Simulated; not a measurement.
# Hg: how the settings move a single-point run

Question: which choices in the input matter for Hg?

Program: an electronic-structure code. Level of theory: reference: DFT, HSE06, plane waves, PAW. These are calculated values, not measurements.

2 further runs of the same task are left out: 1 for a known fault of the program, 1 that didn't finish.

## 1. The structure to begin with

Symmetry: P6_3/mmc, No. 194, hexagonal system. Conventional cell: a = 3.235 Å, b = 3.235 Å, c = 5.538 Å, α = 90.00°, β = 90.00°, γ = 120.00°. Around Hg (site symmetry -6m2) lie 12 Hg at 3.24 to 3.34 Å.

Coordinates:

```cif
data_structure
_symmetry_space_group_name_H-M 'P6_3/mmc'
_symmetry_Int_Tables_number 194
_cell_length_a 3.2354
_cell_length_b 3.2354
_cell_length_c 5.5383
_cell_angle_alpha 90.000
_cell_angle_beta 90.000
_cell_angle_gamma 120.000
_cell_volume 50.21
loop_
_atom_site_label
_atom_site_type_symbol
_atom_site_symmetry_multiplicity
_atom_site_Wyckoff_symbol
_atom_site_fract_x
_atom_site_fract_y
_atom_site_fract_z
_atom_site_occupancy
Hg1 Hg 2 c 0.66667 0.33333 0.75000 1
```

## 2. Reference

The input, input.yaml:

```yaml
crystal:
  lattice:
    - [3.2353744056, 0.0, 0.0]
    - [-1.6176872028, 2.801916426, 0.0]
    - [0.0, 0.0, 5.5382539435]
  atoms:
    - { symbol: Hg, position: [0.6666666667, 0.3333333333, 0.75] }
    - { symbol: Hg, position: [0.3333333333, 0.6666666667, 0.25] }
kpoints:
  mp_grid: { grid: [6, 6, 2] }
hamiltonian:
  xc: hse06
scf:
  occupations: { method: fermi_dirac, width: 0.02 }
  n_extra_bands: 4
output:
  forces: true
  stress: true
  eigenvalues: true
```

Launch:

```console
$ dft run input.yaml --threads 4 --pin off --max-ram 4608MiB --backend cpu --events-out ev --progress --plain --runs-dir out
```

Standard output, shortened:

```text
Warning: output.stress: scf.convergence.dr2_threshold = 1e-7 eV (the SCF's general default) is looser than the 2e-10 eV advised for a printed stress (1e-10 eV for each atom of the cell: 2). What an SCF threshold leaves in a stress goes as its square root, and in the free energy as the [...]
Warning: output.stress: scf.exx.energy_threshold = 1e-6 eV is looser than the 2e-8 eV advised for a stress under a hybrid functional (1e-8 eV for each atom of the cell: 2). Every SCF of the exchange loop can meet its threshold on dr2 while the loop round them stops early: no threshold on [...]
Warning: RAYON_NUM_THREADS=4 ignored (pool sized by the plan → 4); use --threads N
scf.n_extra_bands = 4 over 20 filled bands (N_el = 40.0): the run solves 24 bands
[...]
Pseudopotentials: kind: paw
Pseudopotential: Hg, paw, valence charge 20, recommended cutoff 420 eV (normal), Hg.paw
Functional definition: HSE06
[...]
Crystal: 2 atoms, lattice volume = 50.206 Å³
Basis set: ecut = 420 eV, 991 PW (Γ), exchange–correlation on 48×48×80 points (8 copies of the dense FFT grid, shifted against one another)
Bands: 24, of which v1, the nominal top of the filled ones, is band 20 counted from 1 (19 counted from 0)
Symmetry: 24 space group operations
Space group: P63/mmc (ITA 194), of the structure as read, at distance tolerance 3.7e-5 Å
k-points: 14 of 72
[...]
SCF iter   1: F=—  HF=-27626.724719 eV  |F-HF|=—  |Δ(HF+E_count)|=         —  Δρ=4.58e-3  dr2=9.95e-3  ethr=1.77e-3  ⟨swp⟩=7.9  Hψ=1349  notcnv=0
[...]
Frozen-core exchange: fock
[...]
SCF 2 stopped early in 6 iterations: F = -27633.234141 eV  dr2 = 7.73e-7
hybrid outer 1: dexx = +1.061e-2 eV, tail = 4.62e-5 eV
[...]
Frozen-core exchange: fock
[...]
SCF iter   4: F=-27633.234251 eV  HF=-27633.234251 eV  |F-HF|=1.31e-10  |Δ(HF+E_count)|=  7.89e-10  Δρ=1.02e-6  dr2=5.51e-10  ethr=2.96e-11  ⟨swp⟩=3.4  Hψ=940  notcnv=0  defer=5
[...]
hybrid outer 2: dexx = +4.427e-7 eV, tail = 2.80e-8 eV, Δε = 1.14e-3 eV (about 2.92e-5 eV left of the loop's levels)
hybrid SCF converged: 2 outer / 10 inner (+6 warm-up), last move |dexx| = 4.43e-7 eV, tail = 2.80e-8 eV
Stability not checked: this state was not tested for a lower state beside it, because the functional holds exact exchange (a hybrid, or Hartree-Fock), whose exchange loop this test does not read (fock_operator; see scf.lower_state_search)
Free energy (F): -27633.234251 eV
Frozen-core exchange: fock
[...]
E sigma→0 (E₀):  -27633.232632 eV
Entropy (-TS):   -0.003238 eV (-1.619 meV/atom)
Fermi energy:    13.424181 eV
[...]
--- Forces (eV/Å), atoms counted from 1 ---
  atom   1  Hg     0.00000000     0.00000000     0.00000000
  atom   2  Hg     0.00000000    -0.00000000     0.00000000
[...]
--- Stress (GPa, compression-positive) ---
       -3.915048       0.000000       0.000000
       -0.000000      -3.915048       0.000000
        0.000000       0.000000       4.829402
  P = ⅓ Tr σ = -1.0002 GPa (-10.002 kbar)
--- Band table (eV; the first three rows and the last of 14) ---
  k-point 0: bands = ["-106.2127", "-106.2121", "-53.3838", "-53.3759", "-53.3759", "-53.3724", "-53.3724", "-53.3592", "3.9210", "4.3696", "5.1092", "5.2670", "5.2670", "5.3669", "5.3669", "5.7111", "5.7111", "6.2339", "6.2339", "10.9117", "11.7623", "26.7242", "26.9313", "27.1119"]
[...]
```

Run time: 13 s. Hardware: 4 threads of Arm Neoverse N1, shared host; peak memory 0.71 GiB.

## 3. Changed: exchange pbe, correlation pbe, coeff 0.2

Edit input.yaml of step 2 so:

```diff
@@ -11,3 +11,3 @@
 hamiltonian:
-  xc: hse06
+  xc: { exchange: pbe, correlation: pbe, exx: { coeff: 0.2 } }
 scf:
```

Launch:

```console
$ dft run input.yaml --threads 4 --pin off --max-ram 4608MiB --backend cpu --events-out ev --progress --plain --runs-dir out
```

Standard output, shortened:

```text
Warning: output.stress: scf.convergence.dr2_threshold = 1e-7 eV (the SCF's general default) is looser than the 2e-10 eV advised for a printed stress (1e-10 eV for each atom of the cell: 2). What an SCF threshold leaves in a stress goes as its square root, and in the free energy as the [...]
Warning: output.stress: scf.exx.energy_threshold = 1e-6 eV is looser than the 2e-8 eV advised for a stress under a hybrid functional (1e-8 eV for each atom of the cell: 2). Every SCF of the exchange loop can meet its threshold on dr2 while the loop round them stops early: no threshold on [...]
Warning: RAYON_NUM_THREADS=4 ignored (pool sized by the plan → 4); use --threads N
scf.n_extra_bands = 4 over 20 filled bands (N_el = 40.0): the run solves 24 bands
[...]
[... 2 set-up lines as earlier in the session ...]
Functional definition: unnamed
[...]
Crystal: 2 atoms, lattice volume = 50.206 Å³
Basis set: ecut = 420 eV, 991 PW (Γ), exchange–correlation on 48×48×80 points (8 copies of the dense FFT grid, shifted against one another)
[...]
hybrid outer 2: dexx = +1.341e-4 eV, tail = 1.31e-5 eV, Δε = 1.19e-1 eV (about 6.97e-3 eV left of the loop's levels)
Frozen-core exchange: fock
[...]
SCF iter   5: F=-27627.227108 eV  HF=-27627.227108 eV  |F-HF|=2.51e-10  |Δ(HF+E_count)|=   3.03e-9  Δρ=1.69e-6  dr2=1.28e-8  ethr=1.45e-11  ⟨swp⟩=3.0  Hψ=739  notcnv=0
[...]
hybrid outer 3: dexx = +1.273e-7 eV, tail = 2.59e-8 eV, Δε = 1.51e-3 eV (about 1.95e-4 eV left of the loop's levels)
hybrid SCF converged: 3 outer / 14 inner (+7 warm-up), last move |dexx| = 1.27e-7 eV, tail = 2.59e-8 eV
Stability not checked: this state was not tested for a lower state beside it, because the functional holds exact exchange (a hybrid, or Hartree-Fock), whose exchange loop this test does not read (fock_operator; see scf.lower_state_search)
Free energy (F): -27627.227108 eV
Frozen-core exchange: fock
[...]
E sigma→0 (E₀):  -27627.226483 eV
Entropy (-TS):   -0.001250 eV (-0.625 meV/atom)
Fermi energy:    13.330680 eV
[...]
--- Forces (eV/Å), atoms counted from 1 ---
  atom   1  Hg    -0.00000000     0.00000000     0.00000000
  atom   2  Hg     0.00000000    -0.00000000     0.00000000
[...]
--- Stress (GPa, compression-positive) ---
       -3.653298      -0.000000       0.000000
        0.000000      -3.653298       0.000000
        0.000000       0.000000       4.978799
  P = ⅓ Tr σ = -0.7759 GPa (-7.759 kbar)
--- Band table (eV; the first three rows and the last of 14) ---
[... band rows left out ...]
[...]
```

Run time: 13 s. Hardware: 4 threads of Arm Neoverse N1, shared host; peak memory 0.71 GiB.

A change of functional puts the total energy on another scale; pressure, gap, moments and forces, where computed, barely move.

## 4. Variant: exchange pbe, correlation pbe, coeff 0.3, omega 0.2078

Edit input.yaml of step 2 so:

```diff
@@ -11,3 +11,6 @@
 hamiltonian:
-  xc: hse06
+  xc:
+    exchange: pbe
+    correlation: pbe
+    exx: { coeff: 0.3, omega: 0.2078 }
 scf:
```

Launch:

```console
$ dft run input.yaml --threads 4 --pin off --max-ram 4608MiB --backend cpu --events-out ev --progress --plain --runs-dir out
```

Standard output, shortened:

```text
Warning: output.stress: scf.convergence.dr2_threshold = 1e-7 eV (the SCF's general default) is looser than the 2e-10 eV advised for a printed stress (1e-10 eV for each atom of the cell: 2). What an SCF threshold leaves in a stress goes as its square root, and in the free energy as the [...]
Warning: output.stress: scf.exx.energy_threshold = 1e-6 eV is looser than the 2e-8 eV advised for a stress under a hybrid functional (1e-8 eV for each atom of the cell: 2). Every SCF of the exchange loop can meet its threshold on dr2 while the loop round them stops early: no threshold on [...]
Warning: RAYON_NUM_THREADS=4 ignored (pool sized by the plan → 4); use --threads N
scf.n_extra_bands = 4 over 20 filled bands (N_el = 40.0): the run solves 24 bands
[...]
[... 3 set-up lines as earlier in the session ...]
[...]
Crystal: 2 atoms, lattice volume = 50.206 Å³
Basis set: ecut = 420 eV, 991 PW (Γ), exchange–correlation on 48×48×80 points (8 copies of the dense FFT grid, shifted against one another)
[...]
hybrid outer 2: dexx = +5.537e-9 eV, tail = 7.54e-9 eV, Δε = 3.53e-4 eV (about 1.36e-4 eV left of the loop's levels)
exact exchange: an outer loop of this run ended on a state whose frontier levels can be filled otherwise, and a further loop was made from that state with electrons moved between them. It converged no lower than the two loops' stops tell apart, in 7 SCF iterations, so its state is not used
hybrid SCF converged: 3 outer / 11 inner (+8 warm-up), last move |dexx| = 3.24e-9 eV, tail = 6.40e-9 eV
Stability not checked: this state was not tested for a lower state beside it, because the functional holds exact exchange (a hybrid, or Hartree-Fock), whose exchange loop this test does not read (fock_operator; see scf.lower_state_search)
Free energy (F): -27634.557901 eV
Frozen-core exchange: fock
[...]
E sigma→0 (E₀):  -27634.556223 eV
Entropy (-TS):   -0.003357 eV (-1.678 meV/atom)
Fermi energy:    13.448568 eV
[...]
--- Forces (eV/Å), atoms counted from 1 ---
  atom   1  Hg     0.00000000     0.00000000     0.00000000
  atom   2  Hg     0.00000000    -0.00000000     0.00000000
[...]
--- Stress (GPa, compression-positive) ---
       -4.249851       0.000000       0.000000
        0.000000      -4.249851       0.000000
        0.000000       0.000000       4.726894
  P = ⅓ Tr σ = -1.2576 GPa (-12.576 kbar)
--- Band table (eV; the first three rows and the last of 14) ---
[... band rows left out ...]
[...]
```

Run time: 34 s. Hardware: 4 threads of Arm Neoverse N1, shared host; peak memory 0.71 GiB.

After a change of functional the difference of the totals has no physical meaning; pressure, gap, moments and forces, where computed, barely move. Cost: 33 SCF cycles against 16, 34 s against 13 s.

## 5. Changed: xc r2scan50

Edit input.yaml of step 2 so:

```diff
@@ -11,3 +11,3 @@
 hamiltonian:
-  xc: hse06
+  xc: r2scan50
 scf:
```

Launch:

```console
$ dft run input.yaml --threads 4 --pin off --max-ram 4608MiB --backend cpu --events-out ev --progress --plain --runs-dir out
```

Standard output, shortened:

```text
Warning: output.stress: scf.convergence.dr2_threshold = 1e-7 eV (the SCF's general default) is looser than the 2e-10 eV advised for a printed stress (1e-10 eV for each atom of the cell: 2). What an SCF threshold leaves in a stress goes as its square root, and in the free energy as the [...]
Warning: output.stress: scf.exx.energy_threshold = 1e-6 eV is looser than the 2e-8 eV advised for a stress under a hybrid functional (1e-8 eV for each atom of the cell: 2). Every SCF of the exchange loop can meet its threshold on dr2 while the loop round them stops early: no threshold on [...]
Warning: RAYON_NUM_THREADS=4 ignored (pool sized by the plan → 4); use --threads N
scf.n_extra_bands = 4 over 20 filled bands (N_el = 40.0): the run solves 24 bands
[...]
[... 1 set-up line as earlier in the session ...]
Pseudopotential: Hg, paw, valence charge 20, recommended cutoff 500 eV (meta_gga), Hg.paw
Functional definition: r2SCAN50
[...]
Crystal: 2 atoms, lattice volume = 50.206 Å³
Basis set: ecut = 500 eV, 1287 PW (Γ), exchange–correlation on 96×96×180 points (64 copies of the dense FFT grid, shifted against one another)
[...]
Frozen-core exchange: fock
[...]
SCF iter   2: F=-27644.373749 eV  HF=-27644.373749 eV  |F-HF|=2.62e-9  |Δ(HF+E_count)|=   2.85e-8  Δρ=3.11e-6  dr2=9.00e-9  dr2_τ=1.85e-10  ethr=7.53e-11  ⟨swp⟩=3.1  Hψ=820  notcnv=0
[...]
hybrid outer 4: dexx = +6.167e-8 eV, tail = 2.31e-8 eV, Δε = 4.50e-4 eV (about 2.17e-4 eV left of the loop's levels), ΔF = 1.85e-17 eV/Å (tail 1.63e-3)
hybrid SCF converged: 4 outer / 23 inner (+7 warm-up), last move |dexx| = 6.17e-8 eV, tail = 2.31e-8 eV
Stability not checked: this state was not tested for a lower state beside it, because the functional holds exact exchange (a hybrid, or Hartree-Fock), whose exchange loop this test does not read (fock_operator; see scf.lower_state_search)
Free energy (F): -27644.373749 eV
Frozen-core exchange: fock
[...]
E sigma→0 (E₀):  -27644.371485 eV
Entropy (-TS):   -0.004528 eV (-2.264 meV/atom)
Fermi energy:    13.417272 eV
[...]
--- Forces (eV/Å), atoms counted from 1 ---
  atom   1  Hg     0.00000000     0.00000000     0.00000000
  atom   2  Hg    -0.00000000    -0.00000000     0.00000000
[...]
--- Stress (GPa, compression-positive) ---
       -1.194431       0.000000       0.000000
        0.000000      -1.194431       0.000000
        0.000000       0.000000       4.884342
  P = ⅓ Tr σ = 0.8318 GPa (8.318 kbar)
--- Band table (eV; the first three rows and the last of 14) ---
[... band rows left out ...]
[...]
```

Run time: 23 s. Hardware: 4 threads of Arm Neoverse N1, shared host; peak memory 0.93 GiB.

A change of functional puts the total energy on another scale; the pressure goes from -1.0 to 0.8 GPa. At this fixed cell a higher pressure means that this functional prefers a larger volume than the reference. Cost: 30 SCF cycles against 16, 23 s against 13 s.

## 6. Variant: occupations.method gaussian, occupations.width 0.2

Edit input.yaml of step 2 so:

```diff
@@ -13,3 +13,3 @@
 scf:
-  occupations: { method: fermi_dirac, width: 0.02 }
+  occupations: { method: gaussian, width: 0.2 }
   n_extra_bands: 4
```

Launch:

```console
$ dft run input.yaml --threads 4 --pin off --max-ram 4608MiB --backend cpu --events-out ev --progress --plain --runs-dir out
```

Standard output, shortened:

```text
Warning: output.stress: scf.convergence.dr2_threshold = 1e-7 eV (the SCF's general default) is looser than the 2e-10 eV advised for a printed stress (1e-10 eV for each atom of the cell: 2). What an SCF threshold leaves in a stress goes as its square root, and in the free energy as the [...]
Warning: output.stress: scf.exx.energy_threshold = 1e-6 eV is looser than the 2e-8 eV advised for a stress under a hybrid functional (1e-8 eV for each atom of the cell: 2). Every SCF of the exchange loop can meet its threshold on dr2 while the loop round them stops early: no threshold on [...]
Warning: RAYON_NUM_THREADS=4 ignored (pool sized by the plan → 4); use --threads N
scf.n_extra_bands = 4 over 20 filled bands (N_el = 40.0): the run solves 24 bands
[...]
[... 3 set-up lines as earlier in the session ...]
[...]
Crystal: 2 atoms, lattice volume = 50.206 Å³
Basis set: ecut = 420 eV, 991 PW (Γ), exchange–correlation on 48×48×80 points (8 copies of the dense FFT grid, shifted against one another)
[...]
hybrid outer 1: dexx = +1.170e-2 eV, tail = 5.25e-5 eV
[...]
Frozen-core exchange: fock
[...]
SCF iter   4: F=-27633.248424 eV  HF=-27633.248424 eV  |F-HF|=2.55e-10  |Δ(HF+E_count)|=   6.42e-9  Δρ=1.10e-6  dr2=6.02e-10  ethr=4.07e-11  ⟨swp⟩=3.0  Hψ=878  notcnv=0
[...]
hybrid outer 2: dexx = +5.214e-7 eV, tail = 3.14e-8 eV, Δε = 2.45e-3 eV (about 6.44e-5 eV left of the loop's levels)
hybrid SCF converged: 2 outer / 11 inner (+8 warm-up), last move |dexx| = 5.21e-7 eV, tail = 3.14e-8 eV
Stability not checked: this state was not tested for a lower state beside it, because the functional holds exact exchange (a hybrid, or Hartree-Fock), whose exchange loop this test does not read (fock_operator; see scf.lower_state_search)
Free energy (F): -27633.248425 eV
Frozen-core exchange: fock
[...]
E sigma→0 (E₀):  -27633.235686 eV
Entropy (-TS):   -0.025478 eV (-12.739 meV/atom)
Fermi energy:    13.358789 eV
[...]
--- Forces (eV/Å), atoms counted from 1 ---
  atom   1  Hg     0.00000000     0.00000000     0.00000000
  atom   2  Hg    -0.00000000    -0.00000000     0.00000000
[...]
--- Stress (GPa, compression-positive) ---
       -3.487998       0.000000       0.000000
       -0.000000      -3.487998       0.000000
        0.000000       0.000000       4.713728
  P = ⅓ Tr σ = -0.7541 GPa (-7.541 kbar)
--- Band table (eV; the first three rows and the last of 14) ---
[... band rows left out ...]
[...]
```

Wall time 12 s (4 threads of Arm Neoverse N1, shared host); peak memory 0.7 GiB.

Changing the smearing moves the energy by -1.5 meV/atom (σ→0 values).

## 7. All runs together

```tsv
run	ending	energy change	pressure (GPa)	gap (eV)	force (eV/Å)	cycles	time
reference	converged	0	-1.0	0.00	0.00	16	13 s
1: exchange pbe, correlation pbe, coeff 0.2	converged	not comparable	-0.8	0.00	0.00	21	13 s
2: exchange pbe, correlation pbe, coeff 0.3, omega 0.2078	converged	not comparable	-1.3	0.00	0.00	33	34 s
3: xc r2scan50	converged	not comparable	0.8	0.00	0.00	30	23 s
4: occupations.method gaussian, occupations.width 0.2	converged	-1.5 meV/atom (σ→0)	-0.8	0.00	0.00	-	12 s
```

Residual by cycle in the longest SCF loop of each run; runs are numbered as in the table. The quantity is the density residual dr2, in eV.

```tsv
cycle	reference	run 1	run 2	run 3	run 4
1	0.00995	0.0076	0.0128	4.0e-5	0.00802
2	3.5e-4	2.9e-4	4.3e-4	3.3e-5	0.00127
3	6.1e-5	5.9e-5	1.1e-4	3.3e-5	7.9e-5
4	7.0e-6	1.1e-5	5.5e-6	8.0e-6	4.6e-6
5	8.0e-8	2.9e-7	1.3e-7	5.6e-6	2.4e-7
6	4.0e-10	2.3e-9	9.3e-9	5.6e-6	1.2e-8
7	-	4.5e-12	1.1e-9	1.8e-6	2.1e-9
8	-	-	3.1e-11	2.0e-7	3.2e-11
9	-	-	-	2.0e-7	-
10	-	-	-	2.9e-8	-
11	-	-	-	3.3e-9	-
```

«occupations.method gaussian, occupations.width 0.2» moves the energy by -1.5 meV/atom. Of the variants the dearest is «exchange pbe, correlation pbe, coeff 0.3, omega 0.2078» (34 s), the cheapest «occupations.method gaussian, occupations.width 0.2» (12 s), on a shared host.
